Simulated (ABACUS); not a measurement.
Si2N3 in ABACUS: the effect of functional

The system is Si2N3.

```
Si N
1.0
     4.61950   -2.76664    0.00000
     4.61950    2.76664    0.00000
     0.00000    0.00000    4.94681
Si N
4 6
Direct
  0.32985 0.02396 0.50713
  0.97528 0.66938 0.50713
  0.66837 0.97628 0.00713
  0.02295 0.33086 0.00713
  0.34154 0.10393 0.16719
  0.89530 0.65769 0.16719
  0.65669 0.89630 0.66719
  0.10293 0.34254 0.66719
  0.77640 0.22283 0.02536
  0.23070 0.77622 0.51737
```

The cell comes from a database or a generator and needn't be the stable form of this composition.

Alike in all runs:

| Item | Value |
| --- | --- |
| Program | ABACUS 3.10.1 |
| Task | single point |
| Potentials or basis | SG15 ONCV 1.2 PBE |
| Cutoff | 1361 eV |
| Density cutoff | 5442 eV |
| Basis | DZP LCAO (the cutoffs set its grid) |
| k mesh | 4 × 4 × 4 |
| Occupations | fermi-dirac, width 0.05 eV |
| Spin | no spin polarisation |

| functional | pressure (GPa) | largest force (eV/Å) |
| --- | --- | --- |
| LDA | 3.5 | 2.01 |
| PBEsol | 3.9 | 1.99 |
| SOGGA | 3.9 | 2.00 |
| AM05 | 4.6 | 1.99 |
| r2SCAN | ? | ? |

Question: What does the run with functional r2SCAN give?

Answer: Pressure 1.1 GPa; largest force 1.97 eV/Å.

Caveats: the atomic orbitals were generated for these runs and aren't a published set; the potentials were made for another functional, which shifts forces and pressure; the basis of atomic orbitals isn't converged, which shifts pressures, moduli and gaps.

Runs at the PBE level aren't shown here.

Wall times with 10 atoms in the input: LDA band structure, 13 s; AM05 band structure, 14 s; SOGGA band structure, 15 s; PBEsol band structure, 15 s; r2SCAN band structure, 35 s. They ran on 4 MPI ranks of Intel Xeon 6975P-C (Granite Rapids). The times give a sense of scale, and aren't a controlled comparison. The hosts were shared, so the times are rough.
